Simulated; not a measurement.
# AlSi2TeO: a trial structure relaxed, part 3 of 3

Where does this trial cell of AlSi2TeO go when cell and atoms are let free?

DFT PBE+D3(BJ), scalar-relativistic, plane waves, PAW.

## Step 4: Full relaxation

The end of the coarse run is the new start.

File input.yaml:

```yaml
crystal:
  lattice:
    - [3.984822131, -2.9e-09, 0.0]
    - [-1.9924110629, 3.4509571965, 0.0]
    - [0.0, 0.0, 36.53366248]
  atoms:
    - { symbol: Al, position: [0.0, 0.0, 0.2527123921] }
    - { symbol: Si, position: [0.6666666667, 0.3333333333, 0.3389430978] }
    - { symbol: Si, position: [0.3333333333, 0.6666666667, 0.3379127481] }
    - { symbol: Te, position: [0.6666666667, 0.3333333333, 0.2173791705] }
    - { symbol: O, position: [0.0, 0.0, 0.3000336661] }
  periodic: [true, true, false]
basis:
  ecutwfc: 420
kpoints:
  mp_grid: { grid: [12, 12, 1] }
hamiltonian:
  xc: pbe
  dispersion: d3bj
scf:
  occupations: { method: gaussian, width: 0.1 }
output:
  forces: true
  stress: true
  eigenvalues: true
  write_density: true
  write_potential: true
  elf: true
  volumetric_format: npy
relax:
  adjacent_minimum: "off"
  f_tol: 0.01
  max_steps: 80
  cell: { stress_2d_tol: 0.02 }
```

The run is started by

```console
dft run input.yaml --threads 1 --pin off --max-ram 2560MiB --backend cpu --events-out ev --progress --plain --runs-dir out
```

Log:

```text
Warning: RAYON_NUM_THREADS=1 ignored (pool sized by the plan → 1); use --threads N
Engine: dft, aarch64-unknown-linux-gnu
Pseudopotentials: kind: paw
Pseudopotential: Al, paw, valence charge 3, recommended cutoff 420 eV (normal), Al.paw
Pseudopotential: Si, paw, valence charge 4, recommended cutoff 420 eV (normal), Si.paw
Pseudopotential: Te, paw, valence charge 16, recommended cutoff 420 eV (normal), Te.paw
Pseudopotential: O, paw, valence charge 6, recommended cutoff 420 eV (normal), O.paw
Functional definition: PBE
  parameter kappa = 0.804
  parameter beta = 0.06672455060314922
  exchange = pbe_x(kappa = kappa, mu = beta*pi^2/3)
  correlation = pbe_c(beta = beta)
Crystal: 5 atoms, lattice volume = 502.391 Å³
Basis set: ecut = 420 eV, 9915 PW (Γ), exchange–correlation on 54×54×500 points (8 copies of the dense FFT grid, shifted against one another)
Bands: 22, of which v1, the nominal top of the filled ones, is band 17 counted from 1 (16 counted from 0)
Symmetry: 6 space group operations
Space group: P3m1 (ITA 156), of the structure as read, at distance tolerance 7.9e-5 Å
k-points: 19 of 144 (time reversal used)
Non-local potential: Al, projectors of the file, l = 0: 2, l = 1: 2, l = 2: 1
Non-local potential: Si, projectors of the file, l = 0: 2, l = 1: 2, l = 2: 2
Non-local potential: Te, projectors of the file, l = 0: 2, l = 1: 2, l = 2: 2, l = 3: 2
Non-local potential: O, projectors of the file, l = 0: 2, l = 1: 2, l = 2: 1
PAW form: soft (Blöchl's): semilocal exchange-correlation on the pseudo side does not see the compensation charge
PAW one-centre angular grid: Al, 110 points (default); XC on 64 Gauss nodes
PAW one-centre angular grid: Si, 110 points (default); XC on 64 Gauss nodes
PAW one-centre angular grid: Te, 590 points (default); XC on 64 Gauss nodes
PAW one-centre angular grid: O, 110 points (default); XC on 64 Gauss nodes
Initial density: superposition of atomic densities (neutral atoms: chi_scale 0, normalization atom), corrected by the library's trained network
Initial wavefunctions: pseudopotential atomic-orbital guess
Functional: x = pbe(κ = 0.804, μ = 0.2195149727645171), c = pbe(β = 0.06672455060314922)
SCF iter   1: F=—  HF=-9356.719331 eV  |F-HF|=—  |Δ(HF+E_count)|=         —  Δρ=1.77e-3  dr2=2.62e-1  ethr=1.77e-3  ⟨swp⟩=13.8  Hψ=3619  notcnv=0
preconditioner: auto → LDOS  [metal: Δε(μ)=0.077 eV  Ē_g=7.749 eV  σ=0.100 eV  W_gap=0.41  n_scr=20 (ndim 8)  ℏωp=7.6 eV  f_vac=0.753  D(μ)=1.62/eV (n_scr^D=8)  β→1.0]
SCF iter   2: F=—  HF=-9356.699041 eV  |F-HF|=—  |Δ(HF+E_count)|=   2.03e-2  Δρ=2.83e-3  dr2=1.25e-1  ethr=7.95e-4  ⟨swp⟩=4.0  Hψ=904  notcnv=0  defer=20
SCF iter   3: F=—  HF=-9356.686976 eV  |F-HF|=—  |Δ(HF+E_count)|=   1.21e-2  Δρ=1.15e-3  dr2=4.68e-2  ethr=3.80e-4  ⟨swp⟩=3.4  Hψ=788  notcnv=0  defer=20
SCF iter   4: F=—  HF=-9356.679288 eV  |F-HF|=—  |Δ(HF+E_count)|=   7.69e-3  Δρ=5.85e-4  dr2=6.43e-3  ethr=1.42e-4  ⟨swp⟩=2.2  Hψ=678  notcnv=0  defer=20
SCF iter   5: F=—  HF=-9356.678933 eV  |F-HF|=—  |Δ(HF+E_count)|=   3.55e-4  Δρ=2.17e-4  dr2=1.02e-3  ethr=1.95e-5  ⟨swp⟩=2.3  Hψ=599  notcnv=0  defer=20
SCF iter   6: F=—  HF=-9356.678853 eV  |F-HF|=—  |Δ(HF+E_count)|=   7.95e-5  Δρ=6.46e-5  dr2=9.91e-5  ethr=3.09e-6  ⟨swp⟩=2.7  Hψ=723  notcnv=0  defer=20
SCF iter   7: F=—  HF=-9356.678782 eV  |F-HF|=—  |Δ(HF+E_count)|=   7.15e-5  Δρ=2.01e-5  dr2=4.00e-6  ethr=3.00e-7  ⟨swp⟩=2.2  Hψ=589  notcnv=0  defer=20
SCF iter   8: F=—  HF=-9356.678783 eV  |F-HF|=—  |Δ(HF+E_count)|=   1.60e-6  Δρ=1.27e-5  dr2=1.03e-6  ethr=1.21e-8  ⟨swp⟩=3.2  Hψ=853  notcnv=0  defer=20
SCF iter   9: F=—  HF=-9356.678783 eV  |F-HF|=—  |Δ(HF+E_count)|=   7.20e-8  Δρ=4.24e-6  dr2=1.15e-7  ethr=3.11e-9  ⟨swp⟩=2.4  Hψ=764  notcnv=0  defer=20
SCF iter  10: F=-9356.678783 eV  HF=-9356.678783 eV  |F-HF|=2.08e-8  |Δ(HF+E_count)|=   1.89e-8  Δρ=1.15e-6  dr2=8.26e-9  ethr=3.03e-10  ⟨swp⟩=26.4  Hψ=4453  notcnv=0
SCF 1 converged in 10 iterations: F = -9356.678783 eV  dr2 = 8.26e-9
relax step   1: F+E_penalty+E_count = -9356.67878313 eV  Δ(F+E_penalty+E_count) = +0.000e0 eV  max|allowed force component| = 3.966e-2 eV/Å  Δτ_max = 0.0000 Å  P = +0.130 N/m  Ω = 502.391 Å³  fix = [c, alpha, beta]  reactions: c +0.000 N/m  (10 SCF iters, dr2 threshold 1.00e-7 eV, accepted)
Crystal: 5 atoms, lattice volume = 502.858 Å³
Initial density: handed on by an earlier stage of this run
Initial wavefunctions: those handed on with the density
iter 1 solved again at ethr=2.83e-7 eV; its pass at ethr=3.10e-3 eV (dr2=9.34e-5 eV) is discarded
SCF iter   1: F=—  HF=-9356.678850 eV  |F-HF|=—  |Δ(HF+E_count)|=         —  Δρ=9.08e-5  dr2=9.40e-5  ethr=2.83e-7  ⟨swp⟩=2.8  Hψ=2976  notcnv=0
preconditioner: auto → LDOS  [metal: Δε(μ)=0.075 eV  Ē_g=7.685 eV  σ=0.100 eV  W_gap=0.40  n_scr=20 (ndim 8)  ℏωp=7.6 eV  f_vac=0.751  D(μ)=1.63/eV (n_scr^D=8)  β→1.0]
SCF iter   2: F=—  HF=-9356.678803 eV  |F-HF|=—  |Δ(HF+E_count)|=   4.73e-5  Δρ=8.26e-5  dr2=3.56e-4  ethr=2.83e-7  ⟨swp⟩=3.9  Hψ=927  notcnv=0
SCF iter   3: F=—  HF=-9356.678752 eV  |F-HF|=—  |Δ(HF+E_count)|=   5.05e-5  Δρ=3.99e-5  dr2=5.23e-5  ethr=2.83e-7  ⟨swp⟩=2.5  Hψ=752  notcnv=0
SCF iter   4: F=—  HF=-9356.678742 eV  |F-HF|=—  |Δ(HF+E_count)|=   9.82e-6  Δρ=7.27e-6  dr2=9.08e-7  ethr=1.59e-7  ⟨swp⟩=3.7  Hψ=811  notcnv=0
SCF iter   5: F=-9356.678742 eV  HF=-9356.678742 eV  |F-HF|=2.08e-8  |Δ(HF+E_count)|=   3.81e-8  Δρ=1.93e-6  dr2=8.51e-8  ethr=2.98e-10  ⟨swp⟩=16.8  Hψ=4782  notcnv=0
SCF 2 converged in 5 iterations: F = -9356.678742 eV  dr2 = 8.51e-8
relax step   2: F+E_penalty+E_count = -9356.67874222 eV  Δ(F+E_penalty+E_count) = +4.091e-5 eV  max|allowed force component| = 2.802e-2 eV/Å  Δτ_max = 0.0039 Å  P = +0.007 N/m  Ω = 502.858 Å³  energy of the carried Pulay correction = -8.163e-5 eV  fix = [c, alpha, beta]  reactions: c +0.000 N/m  (5 SCF iters, dr2 threshold 9.83e-8 eV, accepted)
Crystal: 5 atoms, lattice volume = 503.295 Å³
Basis set: ecut = 420 eV, 9975 PW (Γ), exchange–correlation on 54×54×500 points (8 copies of the dense FFT grid, shifted against one another)
iter 1 solved again at ethr=1.29e-7 eV; its pass at ethr=3.10e-3 eV (dr2=4.27e-5 eV) is discarded
SCF iter   1: F=—  HF=-9356.678817 eV  |F-HF|=—  |Δ(HF+E_count)|=         —  Δρ=7.97e-5  dr2=4.88e-5  ethr=1.29e-7  ⟨swp⟩=3.5  Hψ=3129  notcnv=0
preconditioner: auto → LDOS  [metal: Δε(μ)=0.075 eV  Ē_g=7.686 eV  σ=0.100 eV  W_gap=0.40  n_scr=20 (ndim 8)  ℏωp=7.6 eV  f_vac=0.751  D(μ)=1.63/eV (n_scr^D=8)  β→1.0]
SCF iter   2: F=—  HF=-9356.678737 eV  |F-HF|=—  |Δ(HF+E_count)|=   8.04e-5  Δρ=4.63e-5  dr2=7.08e-5  ethr=1.29e-7  ⟨swp⟩=2.5  Hψ=688  notcnv=0
SCF iter   3: F=—  HF=-9356.678733 eV  |F-HF|=—  |Δ(HF+E_count)|=   3.45e-6  Δρ=3.23e-5  dr2=4.48e-5  ethr=1.29e-7  ⟨swp⟩=3.3  Hψ=893  notcnv=0
SCF iter   4: F=—  HF=-9356.678726 eV  |F-HF|=—  |Δ(HF+E_count)|=   7.81e-6  Δρ=9.61e-6  dr2=3.54e-6  ethr=1.29e-7  ⟨swp⟩=2.2  Hψ=495  notcnv=0
SCF iter   5: F=—  HF=-9356.678726 eV  |F-HF|=—  |Δ(HF+E_count)|=   3.15e-8  Δρ=2.22e-6  dr2=1.24e-7  ethr=1.07e-8  ⟨swp⟩=2.9  Hψ=767  notcnv=0
SCF iter   6: F=-9356.678726 eV  HF=-9356.678726 eV  |F-HF|=1.66e-8  |Δ(HF+E_count)|=   5.56e-8  Δρ=1.31e-6  dr2=1.93e-8  ethr=1.49e-10  ⟨swp⟩=17.5  Hψ=4160  notcnv=0
SCF 3 converged in 6 iterations: F = -9356.678726 eV  dr2 = 1.93e-8
relax step   3: F+E_penalty+E_count = -9356.67872571 eV  Δ(F+E_penalty+E_count) = +1.651e-5 eV  max|allowed force component| = 9.072e-3 eV/Å  Δτ_max = 0.0046 Å  P = -0.026 N/m  Ω = 503.295 Å³  energy of the carried Pulay correction = -1.578e-4 eV  fix = [c, alpha, beta]  reactions: c -0.000 N/m  (6 SCF iters, dr2 threshold 4.91e-8 eV, accepted)
Crystal: 5 atoms, lattice volume = 503.129 Å³
iter 1 solved again at ethr=8.40e-8 eV; its pass at ethr=3.10e-3 eV (dr2=2.77e-5 eV) is discarded
SCF iter   1: F=—  HF=-9356.678860 eV  |F-HF|=—  |Δ(HF+E_count)|=         —  Δρ=6.49e-5  dr2=2.88e-5  ethr=8.40e-8  ⟨swp⟩=2.9  Hψ=3007  notcnv=0
preconditioner: auto → LDOS  [metal: Δε(μ)=0.075 eV  Ē_g=7.689 eV  σ=0.100 eV  W_gap=0.40  n_scr=20 (ndim 8)  ℏωp=7.6 eV  f_vac=0.751  D(μ)=1.63/eV (n_scr^D=8)  β→1.0]
SCF iter   2: F=—  HF=-9356.678765 eV  |F-HF|=—  |Δ(HF+E_count)|=   9.51e-5  Δρ=2.02e-5  dr2=1.99e-6  ethr=8.40e-8  ⟨swp⟩=2.1  Hψ=636  notcnv=0
SCF iter   3: F=—  HF=-9356.678743 eV  |F-HF|=—  |Δ(HF+E_count)|=   2.16e-5  Δρ=1.02e-5  dr2=1.81e-6  ethr=6.04e-9  ⟨swp⟩=3.3  Hψ=905  notcnv=0
SCF iter   4: F=—  HF=-9356.678743 eV  |F-HF|=—  |Δ(HF+E_count)|=   2.39e-7  Δρ=6.79e-6  dr2=1.37e-6  ethr=5.50e-9  ⟨swp⟩=2.1  Hψ=691  notcnv=0
SCF iter   5: F=—  HF=-9356.678743 eV  |F-HF|=—  |Δ(HF+E_count)|=   1.15e-7  Δρ=3.14e-6  dr2=1.14e-7  ethr=4.15e-9  ⟨swp⟩=2.4  Hψ=533  notcnv=0
SCF iter   6: F=—  HF=-9356.678743 eV  |F-HF|=—  |Δ(HF+E_count)|=   5.38e-8  Δρ=7.38e-7  dr2=1.52e-8  ethr=3.46e-10  ⟨swp⟩=2.5  Hψ=746  notcnv=0
SCF iter   7: F=—  HF=-9356.678743 eV  |F-HF|=—  |Δ(HF+E_count)|=   2.11e-8  Δρ=2.02e-7  dr2=8.98e-10  ethr=4.59e-11  ⟨swp⟩=2.6  Hψ=714  notcnv=0
SCF iter   8: F=-9356.678743 eV  HF=-9356.678743 eV  |F-HF|=8.48e-10  |Δ(HF+E_count)|=   3.89e-9  Δρ=1.00e-7  dr2=6.16e-11  ethr=2.39e-12  ⟨swp⟩=13.4  Hψ=3485  notcnv=0
SCF 4 converged in 8 iterations: F = -9356.678743 eV  dr2 = 6.16e-11
relax step   4: F+E_penalty+E_count = -9356.67874320 eV  Δ(F+E_penalty+E_count) = -1.749e-5 eV  max|allowed force component| = 2.695e-2 eV/Å  Δτ_max = 0.0011 Å  P = +0.005 N/m  Ω = 503.129 Å³  energy of the carried Pulay correction = -1.289e-4 eV  fix = [c, alpha, beta]  (8 SCF iters, dr2 threshold 7.88e-10 eV, rejected (line search))
Crystal: 5 atoms, lattice volume = 503.154 Å³
iter 1 solved again at ethr=5.11e-8 eV; its pass at ethr=3.10e-3 eV (dr2=1.69e-5 eV) is discarded
SCF iter   1: F=—  HF=-9356.678858 eV  |F-HF|=—  |Δ(HF+E_count)|=         —  Δρ=5.24e-5  dr2=1.84e-5  ethr=5.11e-8  ⟨swp⟩=3.1  Hψ=2859  notcnv=0
SCF iter   2: F=—  HF=-9356.678773 eV  |F-HF|=—  |Δ(HF+E_count)|=   8.42e-5  Δρ=1.67e-5  dr2=2.13e-6  ethr=5.11e-8  ⟨swp⟩=2.5  Hψ=667  notcnv=0
SCF iter   3: F=—  HF=-9356.678756 eV  |F-HF|=—  |Δ(HF+E_count)|=   1.77e-5  Δρ=7.40e-6  dr2=1.33e-6  ethr=6.45e-9  ⟨swp⟩=3.1  Hψ=734  notcnv=0
SCF iter   4: F=—  HF=-9356.678756 eV  |F-HF|=—  |Δ(HF+E_count)|=   1.32e-7  Δρ=4.39e-6  dr2=6.41e-7  ethr=4.04e-9  ⟨swp⟩=3.0  Hψ=706  notcnv=0
SCF iter   5: F=—  HF=-9356.678756 eV  |F-HF|=—  |Δ(HF+E_count)|=   1.78e-8  Δρ=2.48e-6  dr2=1.09e-7  ethr=1.94e-9  ⟨swp⟩=2.1  Hψ=492  notcnv=0
SCF iter   6: F=—  HF=-9356.678756 eV  |F-HF|=—  |Δ(HF+E_count)|=   6.29e-8  Δρ=5.22e-7  dr2=7.12e-9  ethr=3.29e-10  ⟨swp⟩=2.5  Hψ=652  notcnv=0
SCF iter   7: F=—  HF=-9356.678756 eV  |F-HF|=—  |Δ(HF+E_count)|=   1.76e-8  Δρ=1.14e-7  dr2=3.05e-10  ethr=2.16e-11  ⟨swp⟩=2.4  Hψ=633  notcnv=0
SCF iter   8: F=—  HF=-9356.678756 eV  |F-HF|=—  |Δ(HF+E_count)|=   3.87e-9  Δρ=4.99e-8  dr2=3.49e-11  ethr=1.00e-12  ⟨swp⟩=3.4  Hψ=880  notcnv=0
SCF iter   9: F=—  HF=-9356.678756 eV  |F-HF|=—  |Δ(HF+E_count)|=  4.71e-10  Δρ=1.70e-8  dr2=5.88e-12  ethr=1.00e-12  ⟨swp⟩=1.2  Hψ=431  notcnv=0
SCF iter  10: F=-9356.678756 eV  HF=-9356.678756 eV  |F-HF|=7.28e-12  |Δ(HF+E_count)|=  2.36e-11  Δρ=1.03e-8  dr2=9.56e-13  ethr=1.00e-12  ⟨swp⟩=9.9  Hψ=2601  notcnv=0
SCF 5 converged in 10 iterations: F = -9356.678756 eV  dr2 = 9.56e-13
relax step   5: F+E_penalty+E_count = -9356.67875597 eV  Δ(F+E_penalty+E_count) = -3.026e-5 eV  max|allowed force component| = 5.860e-4 eV/Å  Δτ_max = 0.0005 Å  P = -0.007 N/m  Ω = 503.154 Å³  energy of the carried Pulay correction = -1.332e-4 eV  fix = [c, alpha, beta]  reactions: c -0.000 N/m  (10 SCF iters, accepted)
Initial wavefunctions: pseudopotential atomic-orbital guess (no wavefunctions were taken with the density)
iter 1 solved again at ethr=1.89e-6 eV; its pass at ethr=3.10e-3 eV (dr2=6.25e-4 eV) is discarded
SCF iter   1: F=—  HF=-9356.678282 eV  |F-HF|=—  |Δ(HF+E_count)|=         —  Δρ=2.67e-5  dr2=1.33e-7  ethr=1.89e-6  ⟨swp⟩=4.8  Hψ=4973  notcnv=0
eigensolver tolerance schedule: the retry pair's looser diagonalisation over-reported the residual by 4688.18 of it (diagonalisation noise at an unbounded share of the residual, at the tolerance the schedule requests for it); recorded, not acted on — ethr = c·dr2/N_el stays at c = 1.0e-1
SCF iter   2: F=—  HF=-9356.678910 eV  |F-HF|=—  |Δ(HF+E_count)|=   6.27e-4  Δρ=5.28e-6  dr2=1.06e-7  ethr=4.04e-10  ⟨swp⟩=5.5  Hψ=1467  notcnv=0
SCF iter   3: F=—  HF=-9356.678892 eV  |F-HF|=—  |Δ(HF+E_count)|=   1.73e-5  Δρ=2.67e-6  dr2=2.89e-8  ethr=3.21e-10  ⟨swp⟩=2.1  Hψ=720  notcnv=0
SCF iter   4: F=—  HF=-9356.678901 eV  |F-HF|=—  |Δ(HF+E_count)|=   8.23e-6  Δρ=1.66e-6  dr2=2.47e-8  ethr=8.74e-11  ⟨swp⟩=3.2  Hψ=864  notcnv=0
SCF iter   5: F=—  HF=-9356.678908 eV  |F-HF|=—  |Δ(HF+E_count)|=   7.08e-6  Δρ=6.15e-7  dr2=2.38e-9  ethr=7.50e-11  ⟨swp⟩=2.1  Hψ=518  notcnv=0
SCF iter   6: F=—  HF=-9356.678909 eV  |F-HF|=—  |Δ(HF+E_count)|=   1.74e-6  Δρ=1.23e-7  dr2=5.36e-11  ethr=7.20e-12  ⟨swp⟩=2.9  Hψ=806  notcnv=0
SCF iter   7: F=—  HF=-9356.678910 eV  |F-HF|=—  |Δ(HF+E_count)|=   2.03e-7  Δρ=5.23e-8  dr2=1.92e-11  ethr=1.00e-12  ⟨swp⟩=2.6  Hψ=612  notcnv=0
SCF iter   8: F=-9356.678910 eV  HF=-9356.678910 eV  |F-HF|=5.27e-9  |Δ(HF+E_count)|=   3.58e-8  Δρ=2.33e-8  dr2=2.87e-12  ethr=1.00e-12  ⟨swp⟩=12.9  Hψ=3106  notcnv=0
SCF 6 converged in 8 iterations: F = -9356.678910 eV  dr2 = 2.87e-12
relax step   6: F+E_penalty+E_count = -9356.67890968 eV  Δ(F+E_penalty+E_count) = -1.537e-4 eV  max|allowed force component| = 6.044e-4 eV/Å  Δτ_max = 0.0000 Å  P = -0.005 N/m  Ω = 503.154 Å³  fix = [c, alpha, beta]  reactions: c -0.000 N/m  stress off target by 4.94e-3 N/m on what of the cell is left free  SCF on the basis re-selected at this cell (its energy is not comparable with the rows above)  (8 SCF iters)
basis re-selected at this cell: Δ(F+E_penalty+E_count) = -1.537e-4 eV, ΔP = +0.002 N/m vs the last step (what re-selecting the basis moved, of the pressure what is left beyond the Pulay correction that the steps carried, after the strain that the cell walked since its last selection, with what the two solves' SCF thresholds leave and, on support functions, any second-order correction that the steps lacked; it is no measure of the basis error at this ecutwfc). This SCF's stress stands 4.94e-3 N/m from its target on what of the cell is left free (relax.cell.stress_2d_tol is 2.00e-2 N/m) and its largest allowed force component is 6.04e-4 eV/Å (relax.f_tol is 1.00e-2 eV/Å): within both
SCF converged after 8 iterations
Free energy (F): -9356.678910 eV
Harris-Foulkes:  -9356.678910 eV  (|F-HF|=5.27e-9)
Internal energy: -9356.670763 eV  (E = F + TS)
E sigma→0 (E₀):  -9356.674836 eV
Entropy (-TS):   -0.008147 eV (-1.629 meV/atom)
Fermi energy:    -4.511556 eV
--- Per-component energies (eV) ---
  E_band       = -647.966276
  E_kinetic    = 456.061979
  E_local      = -51373.847850  (includes V_loc(G=0)·N_el)
  E_nonlocal   = -199.805803
  E_hartree    = 25605.891709
  E_xc         = -346.524709
  E_vxc        = -318.321929  (∫ρ·V_xc dr)
  E_paw        = -6312.647576  (= ΣΔE_a)
  E_vpaw       = -423.838283  (= ΣTr[D̂ρ^β])
  E_aug_tail   = 0.002194  (compensation charges beyond the density's cutoff)
  E_ewald      = 22815.363429
  E_disp       = -1.164136  (pairwise vdW)
  E_smearing   = -0.008147  (= −TS)
  E_closure    = -0.000000  (closes the sum)
  Σ components = -9356.678910   (vs F -9356.678910, Δ=0.00e0)
--- Forces (eV/Å), atoms counted from 1 ---
  atom   1  Al     0.00000000    -0.00000000    -0.00016752
  atom   2  Si     0.00000000    -0.00000000    -0.00010752
  atom   3  Si    -0.00000000     0.00000000    -0.00004736
  atom   4  Te     0.00000000    -0.00000000    -0.00025551
  atom   5  O     -0.00000000     0.00000000     0.00061102
  max |Σ_I F_I| component: 3.31e-5 eV/Å
--- 2D stress c σ (N/m, compression-positive) ---
       -0.004942      -0.000000       0.000000
       -0.000000      -0.004942      -0.000000
        0.000000      -0.000000      -0.000000
  P = ½ c Tr σ = -0.0049 N/m
--- Band table (eV; the first three rows and the last of 19) ---
  k-point 0: bands = ["-40.9311", "-40.9311", "-40.8864", "-40.8864", "-40.8708", "-22.6100", "-16.5262", "-15.1810", "-9.2704", "-7.7429", "-7.7429", "-7.6472", "-6.2984", "-6.1907", "-6.1907", "-5.2068", "-5.2068", "-3.7851", "-1.8513 (-1.8513°)", "-1.3729", "-0.9794", "-0.9794"]
  k-point 1: bands = ["-40.9311", "-40.9308", "-40.8865", "-40.8864", "-40.8706", "-22.6000", "-16.4673", "-15.1248", "-9.2817", "-8.0494", "-7.8547", "-7.5069", "-6.6616", "-6.1756", "-6.1368", "-5.7191", "-5.3173", "-3.1989", "-1.5181 (-1.5181°)", "-1.3091 (-1.3092°)", "-0.9070", "-0.7949"]
  k-point 2: bands = ["-40.9311", "-40.9299", "-40.8868", "-40.8865", "-40.8702", "-22.5728", "-16.2972", "-14.9570", "-9.3917", "-8.5598", "-8.1102", "-7.7391", "-7.1004", "-6.6635", "-6.0659", "-5.7780", "-5.5566", "-2.4789", "-1.4871 (-1.4871°)", "-1.0285 (-1.0285°)", "-0.6798", "-0.3727"]
  k-point 18: bands = ["-40.9288", "-40.9281", "-40.8874", "-40.8874", "-40.8680", "-22.4411", "-15.1799", "-12.7492", "-12.7357", "-10.5354", "-9.3445", "-8.7016", "-7.9567", "-7.4791", "-6.7458", "-6.1311", "-3.3479", "-3.3257", "-1.2895", "-1.1619", "0.1828", "0.4639"]
  ° read free of the cell's end (the report's vacuum.weakly_bound_levels)
--- Relaxed structure (5 steps of the walk, 4 accepted, 1 SCFs on fresh bases) ---
  F+E_penalty+E_count = -9356.67890968 eV   max|allowed force component| = 6.044e-4 eV/Å   (the final SCF, on the basis selected at the relaxed cell)
  cell:  # Å, volume = 503.1539 Å³
    - [3.9878469519761452, -2.953350802197776e-9, 5.9211311943195364e-133]
    - [-1.9939234734303957, 3.45357676829236, -1.6679596672100347e-132]
    - [5.428613900738157e-132, -1.4523693649553009e-131, 36.53366248]
  atoms:
    - { symbol: Al, position: [-2.368475786026405e-17, -1.4802973661453342e-17, 0.2527612706992994] }
    - { symbol: Si, position: [0.6666666666666665, 0.33333333333333337, 0.3389033807391943] }
    - { symbol: Si, position: [0.33333333333333337, 0.666666666666667, 0.33787136837725473] }
    - { symbol: Te, position: [0.6666666666666665, 0.33333333333333337, 0.21738514425226133] }
    - { symbol: O, position: [-2.368475786026405e-17, -1.4802973661453342e-17, 0.3000599105319904] }
```

Wall time 5.8 min (1 thread of Arm Neoverse N1, shared host); peak memory 0.66 GiB.

Relaxation path:

```
step  energy from step 1 (eV/cell)  largest force component (eV/Å)  area (Å²)
   1                        0.0000                          0.0397     13.751
   2                        0.0000                          0.0280     13.764
   3                        0.0001                          0.0091     13.776
   4                        0.0000                          0.0270     13.772
   5                        0.0000                          0.0006     13.772
   6                       -0.0001                          0.0006     13.772
```

Step 1 is the start. The plane-wave basis is chosen anew at step 6, where the geometry repeats and the energy can jump. Not accepted: step 4.

```
                                               before          after
                                 a (Å)          3.985          3.988
                                 b (Å)          3.985          3.988
                                 γ (°)          120.0          120.0
                        area (Å²/atom)           2.75           2.75
thickness between outermost nuclei (Å)           4.44           4.44
                 shortest distance (Å)          1.729          1.728
                           layer group  p3m1 (No. 69)  p3m1 (No. 69)
```

Density in a lattice plane of the grid's cell (edges 3.99 and 36.53 Å, at 0.333 of the third edge), which holds Si and Te.

Ten even steps from ' ' (0.00 e/Å³) to '@' (3.34 e/Å³):
```
            
            
            
            
            
            
            
            
            
            
            
            
      ..  ..
            
        ..  
      ::@@::
            
            
            
            
```
Columns run along the first of these edges and rows up along the second, over one cell in 6 and 20 even steps from the bottom left corner. Atoms in the plane (fractional): Si at (0.67, 0.34), Te at (0.67, 0.22).

ELF in the same plane.

Ten even steps from '0' (0.00) to '9' (0.75):
```
000000
000000
000000
000000
000000
000000
000000
000000
000000
000000
000000
101111
959949
241132
848878
807747
000464
000000
000000
000000
```
Columns run along the first of these edges and rows up along the second, over one cell in 6 and 20 even steps from the bottom left corner. Atoms in the plane (fractional): Si at (0.67, 0.34), Te at (0.67, 0.22).

Both are smooth fields of the valence electrons: close to the nuclei they are not physical.

Outside the cores ELF peaks at 0.96 on the Si–Si line, 1.2 Å from Si; 0.90 on the Al–Te line, 1.1 Å from Al; 0.85 beside Te, off the lines to its neighbours, 1.6 Å from Te.

## Step 5: What came out

The summary covers parts 1 to 3. Changes of volume or cell count from the first structure of part 1.

```
                                                              quantity                                 value
                                symmetry at the end (tolerance 0.05 Å)             layer group p3m1 (No. 69)
                                                          relaxed cell  a = 3.988 Å, b = 3.988 Å, γ = 120.0°
                                                                  area                          2.75 Å²/atom
                                    thickness between outermost nuclei                                4.44 Å
energy over the elements (uncorrected; H, N, O, F and Cl as molecules)                         -0.24 eV/atom
                                                       gap on the mesh                          none (metal)
```

**Reading.** The layer group p3m1 (No. 69) is kept, and the area per atom grows by 4.2 % from the first guess. A negative formation energy is needed for stability but isn't enough; other structures and compounds were not set against it here. No finished test with a distortion of lower symmetry is shown, so the end may be a saddle point. Spin-orbit coupling is left out for Te. Spin polarisation is off in the runs that give these values; a magnetic solution could lie lower. 
